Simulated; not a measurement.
# Ti: pulling the crystal apart, part 2 of 2

Aim: for Ti, open the crystal across a (1 1 1) plane.

DFT r2SCAN, scalar-relativistic, plane waves, PAW. Earlier steps stand in the parts before.

### 10 Point d = 0.25 Å

The input, input.yaml:

```yaml
crystal:
  lattice:
    - [2.03, -2.03, 0.0]
    - [2.03, 0.0, -2.03]
    - [8.2643375673, 8.2643375673, 8.2643375673]
  atoms:
    - { symbol: Ti, position: [0.6666666667, 0.6666666667, 0.0818615319] }
    - { symbol: Ti, position: [0.0, 0.0, 0.9006406066] }
    - { symbol: Ti, position: [0.3333333333, 0.3333333333, 0.2456173468] }
    - { symbol: Ti, position: [0.6666666667, 0.6666666667, 0.5731289767] }
    - { symbol: Ti, position: [0.0, 0.0, 0.4093731618] }
    - { symbol: Ti, position: [0.3333333333, 0.3333333333, 0.7368847917] }
basis:
  ecutwfc: 500
kpoints:
  mp_grid: { grid: [19, 19, 4] }
hamiltonian:
  xc: r2scan
scf:
  occupations: { method: gaussian, width: 0.15 }
output:
  forces: true
  stress: true
  eigenvalues: true
```

Launch:

```sh
$ dft run input.yaml --threads 2 --pin off --max-ram 5120MiB --backend cpu --events-out ev --progress --plain --runs-dir out
```

Standard output (excerpt; [...] marks lines left out):

```text
Warning: RAYON_NUM_THREADS=2 ignored (pool sized by the plan → 2); use --threads N
[...]
Pseudopotentials: kind: paw
Pseudopotential: Ti, paw, valence charge 12, recommended cutoff 500 eV (meta_gga), Ti.paw
Functional definition: r2SCAN
[...]
Crystal: 6 atoms, lattice volume = 102.170 Å³
Basis set: ecut = 500 eV, 2585 PW (Γ), exchange–correlation on 96×96×432 points (64 copies of the dense FFT grid, shifted against one another)
Bands: 44, of which v1, the nominal top of the filled ones, is band 36 counted from 1 (35 counted from 0)
Symmetry: 12 space group operations
Space group: P-3m1 (ITA 164), of the structure as read, at distance tolerance 4.7e-5 Å
k-points: 150 of 1444
[...]
SCF iter   1: F=—  HF=-15025.642418 eV  |F-HF|=—  |Δ(HF+E_count)|=         —  Δρ=1.59e-2  dr2=8.33e-1  dr2_τ=5.48e-2  ethr=1.77e-3  ⟨swp⟩=5.7  Hψ=26048  notcnv=0
[...]
SCF iter  10: F=-15025.762300 eV  HF=-15025.762300 eV  |F-HF|=3.22e-8  |Δ(HF+E_count)|=   9.94e-9  Δρ=1.58e-6  dr2=3.30e-8  dr2_τ=4.43e-11  ethr=1.39e-10  ⟨swp⟩=6.1  Hψ=21824  notcnv=0
[...]
SCF converged after 10 iterations
Free energy (F): -15025.762300 eV
[...]
E sigma→0 (E₀):  -15025.710490 eV
Entropy (-TS):   -0.103621 eV (-17.270 meV/atom)
Fermi energy:    13.573180 eV
[...]
--- Forces (eV/Å), atoms counted from 1 ---
  atom   1  Ti    -0.26306934    -0.26306934    -0.26306934
  atom   2  Ti     0.26306934     0.26306934     0.26306934
  atom   3  Ti    -0.09615255    -0.09615255    -0.09615255
  atom   4  Ti    -0.00460712    -0.00460712    -0.00460712
  atom   5  Ti     0.00460712     0.00460712     0.00460712
  atom   6  Ti     0.09615255     0.09615255     0.09615255
[...]
--- Stress (GPa, compression-positive) ---
        2.504586      -0.818595      -0.818595
       -0.818595       2.504586      -0.818595
       -0.818595      -0.818595       2.504586
  P = ⅓ Tr σ = 2.5046 GPa (25.046 kbar)
--- Band table (eV; the first three rows and the last of 150) ---
[...]
```

It took 38 s on 2 threads of Arm Neoverse V2, shared host; peak memory 0.99 GiB.

### 11 Point d = 1.50 Å

The input, input.yaml:

```yaml
crystal:
  lattice:
    - [2.03, -2.03, 0.0]
    - [2.03, 0.0, -2.03]
    - [8.9860254038, 8.9860254038, 8.9860254038]
  atoms:
    - { symbol: Ti, position: [0.6666666667, 0.6666666667, 0.0752870488] }
    - { symbol: Ti, position: [0.0, 0.0, 0.8283081413] }
    - { symbol: Ti, position: [0.3333333333, 0.3333333333, 0.2258912673] }
    - { symbol: Ti, position: [0.6666666667, 0.6666666667, 0.5270997043] }
    - { symbol: Ti, position: [0.0, 0.0, 0.3764954858] }
    - { symbol: Ti, position: [0.3333333333, 0.3333333333, 0.6777039228] }
basis:
  ecutwfc: 500
kpoints:
  mp_grid: { grid: [19, 19, 4] }
hamiltonian:
  xc: r2scan
scf:
  occupations: { method: gaussian, width: 0.15 }
output:
  forces: true
  stress: true
  eigenvalues: true
```

Launch:

```sh
$ dft run input.yaml --threads 2 --pin off --max-ram 5120MiB --backend cpu --events-out ev --progress --plain --runs-dir out
```

Standard output (excerpt; [...] marks lines left out):

```text
[...]
SCF converged after 12 iterations
Free energy (F): -15024.696101 eV
[...]
E sigma→0 (E₀):  -15024.641782 eV
Entropy (-TS):   -0.108638 eV (-18.106 meV/atom)
Fermi energy:    12.286011 eV
[...]
--- Forces (eV/Å), atoms counted from 1 ---
  atom   1  Ti    -0.35749651    -0.35749651    -0.35749651
  atom   2  Ti     0.35749651     0.35749651     0.35749651
  atom   3  Ti    -0.19272959    -0.19272959    -0.19272959
  atom   4  Ti     0.03684979     0.03684979     0.03684979
  atom   5  Ti    -0.03684979    -0.03684979    -0.03684979
  atom   6  Ti     0.19272959     0.19272959     0.19272959
[...]
--- Stress (GPa, compression-positive) ---
        0.174866      -1.763316      -1.763316
       -1.763316       0.174866      -1.763316
       -1.763316      -1.763316       0.174866
  P = ⅓ Tr σ = 0.1749 GPa (1.749 kbar)
--- Band table (eV; the first three rows and the last of 150) ---
[...]
```

Wall time 39 s (2 threads of Arm Neoverse V2, shared host); peak memory 1.1 GiB.

### 12 Point d = 4.50 Å

The input, input.yaml:

```yaml
crystal:
  lattice:
    - [2.03, -2.03, 0.0]
    - [2.03, 0.0, -2.03]
    - [10.7180762114, 10.7180762114, 10.7180762114]
  atoms:
    - { symbol: Ti, position: [0.6666666667, 0.6666666667, 0.0631205937] }
    - { symbol: Ti, position: [0.0, 0.0, 0.6944527967] }
    - { symbol: Ti, position: [0.3333333333, 0.3333333333, 0.1893870343] }
    - { symbol: Ti, position: [0.6666666667, 0.6666666667, 0.4419199155] }
    - { symbol: Ti, position: [0.0, 0.0, 0.3156534749] }
    - { symbol: Ti, position: [0.3333333333, 0.3333333333, 0.5681863561] }
basis:
  ecutwfc: 500
kpoints:
  mp_grid: { grid: [19, 19, 4] }
hamiltonian:
  xc: r2scan
scf:
  occupations: { method: gaussian, width: 0.15 }
output:
  forces: true
  stress: true
  eigenvalues: true
```

Launch:

```sh
$ dft run input.yaml --threads 2 --pin off --max-ram 5120MiB --backend cpu --events-out ev --progress --plain --runs-dir out
```

Standard output (excerpt; [...] marks lines left out):

```text
Warning: RAYON_NUM_THREADS=2 ignored (pool sized by the plan → 2); use --threads N
[...]
[... 3 set-up lines as earlier in the session ...]
[...]
Crystal: 6 atoms, lattice volume = 132.504 Å³
Basis set: ecut = 500 eV, 3343 PW (Γ), exchange–correlation on 96×96×576 points (64 copies of the dense FFT grid, shifted against one another)
Bands: 44, of which v1, the nominal top of the filled ones, is band 36 counted from 1 (35 counted from 0)
[... 1 set-up line as earlier in the session ...]
Space group: P-3m1 (ITA 164), of the structure as read, at distance tolerance 5.1e-5 Å
k-points: 150 of 1444
[...]
SCF iter   1: F=—  HF=-15023.936500 eV  |F-HF|=—  |Δ(HF+E_count)|=         —  Δρ=2.31e-2  dr2=1.16e1  dr2_τ=8.47e-2  ethr=1.77e-3  ⟨swp⟩=7.5  Hψ=29380  notcnv=0
[...]
SCF iter   9: F=-15023.942189 eV  HF=-15023.942189 eV  |F-HF|=3.30e-8  |Δ(HF+E_count)|=   1.53e-7  Δρ=5.12e-6  dr2=3.42e-8  dr2_τ=1.17e-9  ethr=1.39e-10  ⟨swp⟩=9.3  Hψ=31567  notcnv=0
[...]
SCF converged after 9 iterations
Free energy (F): -15023.942189 eV
[...]
E sigma→0 (E₀):  -15023.886119 eV
Entropy (-TS):   -0.112140 eV (-18.690 meV/atom)
Fermi energy:    9.580202 eV
[...]
--- Forces (eV/Å), atoms counted from 1 ---
  atom   1  Ti     0.14379343     0.14379343     0.14379343
  atom   2  Ti    -0.14379343    -0.14379343    -0.14379343
  atom   3  Ti    -0.28276693    -0.28276693    -0.28276693
  atom   4  Ti     0.00144068     0.00144068     0.00144068
  atom   5  Ti    -0.00144068    -0.00144068    -0.00144068
  atom   6  Ti     0.28276693     0.28276693     0.28276693
[...]
--- Stress (GPa, compression-positive) ---
        0.767378      -0.377166      -0.377166
       -0.377166       0.767378      -0.377166
       -0.377166      -0.377166       0.767378
  P = ⅓ Tr σ = 0.7674 GPa (7.674 kbar)
--- Band table (eV; the first three rows and the last of 150) ---
[...]
```

Run time: 47 s. Hardware: 2 threads of Arm Neoverse V2, shared host; peak memory 1.2 GiB.

### 13 At d = 0.75 Å

The input, input.yaml:

```yaml
crystal:
  lattice:
    - [2.03, -2.03, 0.0]
    - [2.03, 0.0, -2.03]
    - [8.5530127019, 8.5530127019, 8.5530127019]
  atoms:
    - { symbol: Ti, position: [0.6666666667, 0.6666666667, 0.0790986003] }
    - { symbol: Ti, position: [0.0, 0.0, 0.8702428325] }
    - { symbol: Ti, position: [0.3333333333, 0.3333333333, 0.2373274468] }
    - { symbol: Ti, position: [0.6666666667, 0.6666666667, 0.5537851396] }
    - { symbol: Ti, position: [0.0, 0.0, 0.3955562932] }
    - { symbol: Ti, position: [0.3333333333, 0.3333333333, 0.7120139861] }
basis:
  ecutwfc: 500
kpoints:
  mp_grid: { grid: [19, 19, 4] }
hamiltonian:
  xc: r2scan
scf:
  occupations: { method: gaussian, width: 0.15 }
output:
  forces: true
  stress: true
  eigenvalues: true
```

Launch:

```sh
$ dft run input.yaml --threads 2 --pin off --max-ram 5120MiB --backend cpu --events-out ev --progress --plain --runs-dir out
```

Standard output (excerpt; [...] marks lines left out):

```text
Warning: RAYON_NUM_THREADS=2 ignored (pool sized by the plan → 2); use --threads N
[...]
[... 3 set-up lines as earlier in the session ...]
[...]
Crystal: 6 atoms, lattice volume = 105.738 Å³
Basis set: ecut = 500 eV, 2659 PW (Γ), exchange–correlation on 96×96×480 points (64 copies of the dense FFT grid, shifted against one another)
Bands: 44, of which v1, the nominal top of the filled ones, is band 36 counted from 1 (35 counted from 0)
[... 2 set-up lines as earlier in the session ...]
k-points: 150 of 1444
[...]
SCF iter   1: F=—  HF=-15025.326871 eV  |F-HF|=—  |Δ(HF+E_count)|=         —  Δρ=2.07e-2  dr2=5.01e0  dr2_τ=6.88e-2  ethr=1.77e-3  ⟨swp⟩=5.9  Hψ=26483  notcnv=0
[...]
SCF iter  10: F=-15025.387794 eV  HF=-15025.387794 eV  |F-HF|=1.57e-8  |Δ(HF+E_count)|=   9.06e-8  Δρ=3.10e-6  dr2=2.80e-8  dr2_τ=3.60e-10  ethr=1.39e-10  ⟨swp⟩=7.2  Hψ=23685  notcnv=0
[...]
SCF converged after 10 iterations
Free energy (F): -15025.387794 eV
[...]
E sigma→0 (E₀):  -15025.336138 eV
Entropy (-TS):   -0.103312 eV (-17.219 meV/atom)
Fermi energy:    13.049219 eV
[...]
--- Forces (eV/Å), atoms counted from 1 ---
  atom   1  Ti    -0.49098149    -0.49098149    -0.49098149
  atom   2  Ti     0.49098149     0.49098149     0.49098149
  atom   3  Ti    -0.16798360    -0.16798360    -0.16798360
  atom   4  Ti     0.02394023     0.02394023     0.02394023
  atom   5  Ti    -0.02394023    -0.02394023    -0.02394023
  atom   6  Ti     0.16798360     0.16798360     0.16798360
[...]
--- Stress (GPa, compression-positive) ---
        0.572830      -1.779933      -1.779933
       -1.779933       0.572830      -1.779933
       -1.779933      -1.779933       0.572830
  P = ⅓ Tr σ = 0.5728 GPa (5.728 kbar)
--- Band table (eV; the first three rows and the last of 150) ---
[...]
```

Wall time 35 s (2 threads of Arm Neoverse V2, shared host); peak memory 1 GiB.

### 14 d = -0.15 Å

The input, input.yaml:

```yaml
crystal:
  lattice:
    - [2.03, -2.03, 0.0]
    - [2.03, 0.0, -2.03]
    - [8.0333974596, 8.0333974596, 8.0333974596]
  atoms:
    - { symbol: Ti, position: [0.6666666667, 0.6666666667, 0.0842148464] }
    - { symbol: Ti, position: [0.0, 0.0, 0.9265317741] }
    - { symbol: Ti, position: [0.3333333333, 0.3333333333, 0.252678232] }
    - { symbol: Ti, position: [0.6666666667, 0.6666666667, 0.589605003] }
    - { symbol: Ti, position: [0.0, 0.0, 0.4211416175] }
    - { symbol: Ti, position: [0.3333333333, 0.3333333333, 0.7580683885] }
basis:
  ecutwfc: 500
kpoints:
  mp_grid: { grid: [19, 19, 4] }
hamiltonian:
  xc: r2scan
scf:
  occupations: { method: gaussian, width: 0.15 }
output:
  forces: true
  stress: true
  eigenvalues: true
```

Launch:

```sh
$ dft run input.yaml --threads 2 --pin off --max-ram 5120MiB --backend cpu --events-out ev --progress --plain --runs-dir out
```

Standard output (excerpt; [...] marks lines left out):

```text
[...]
SCF converged after 9 iterations
Free energy (F): -15025.724051 eV
[...]
E sigma→0 (E₀):  -15025.673741 eV
Entropy (-TS):   -0.100620 eV (-16.770 meV/atom)
Fermi energy:    14.028985 eV
[...]
--- Forces (eV/Å), atoms counted from 1 ---
  atom   1  Ti     0.28462805     0.28462805     0.28462805
  atom   2  Ti    -0.28462805    -0.28462805    -0.28462805
  atom   3  Ti     0.06454862     0.06454862     0.06454862
  atom   4  Ti     0.01447417     0.01447417     0.01447417
  atom   5  Ti    -0.01447417    -0.01447417    -0.01447417
  atom   6  Ti    -0.06454862    -0.06454862    -0.06454862
[...]
--- Stress (GPa, compression-positive) ---
        5.888375       0.584279       0.584279
        0.584279       5.888375       0.584279
        0.584279       0.584279       5.888375
  P = ⅓ Tr σ = 5.8884 GPa (58.884 kbar)
--- Band table (eV; the first three rows and the last of 150) ---
[...]
```

Wall time 35 s (2 threads of Arm Neoverse V2, shared host); peak memory 0.99 GiB.

### 15 Results of the scan

All points in order; energies are free energies above the reference cell:

| d (Å) | energy (J/m²) | traction (GPa) |
| --- | --- | --- |
| -0.30 | 0.56 | -37.9 |
| -0.15 | 0.16 | -17.5 |
| 0.00 | 0.00 | -4.4 |
| 0.25 | 0.07 | 9.3 |
| 0.50 | 0.42 | 17.5 |
| 0.75 | 0.91 | 21.3 |
| 1.00 | 1.46 | 22.0 |
| 1.50 | 2.46 | 17.4 |
| 2.00 | 3.18 | 11.4 |
| 3.00 | 3.88 | 3.8 |
| 4.50 | 4.16 | 0.6 |
| 6.00 | 4.19 | 0.1 |

### 16 Summary of results

What follows sums up all 2 parts.

```
                quantity                   value
    energy at d = 6.00 Å               4.19 J/m²
largest traction sampled  22.0 GPa at d = 1.00 Å
```

What this shows: At the widest gap the traction has died away, so 4.19 J/m² is the unrelaxed work of separation, the sum of the two faces' energies. The traction peaks at 22.0 GPa near 1.00 Å, an estimate of the ideal strength of rigid blocks on this coarse sampling.
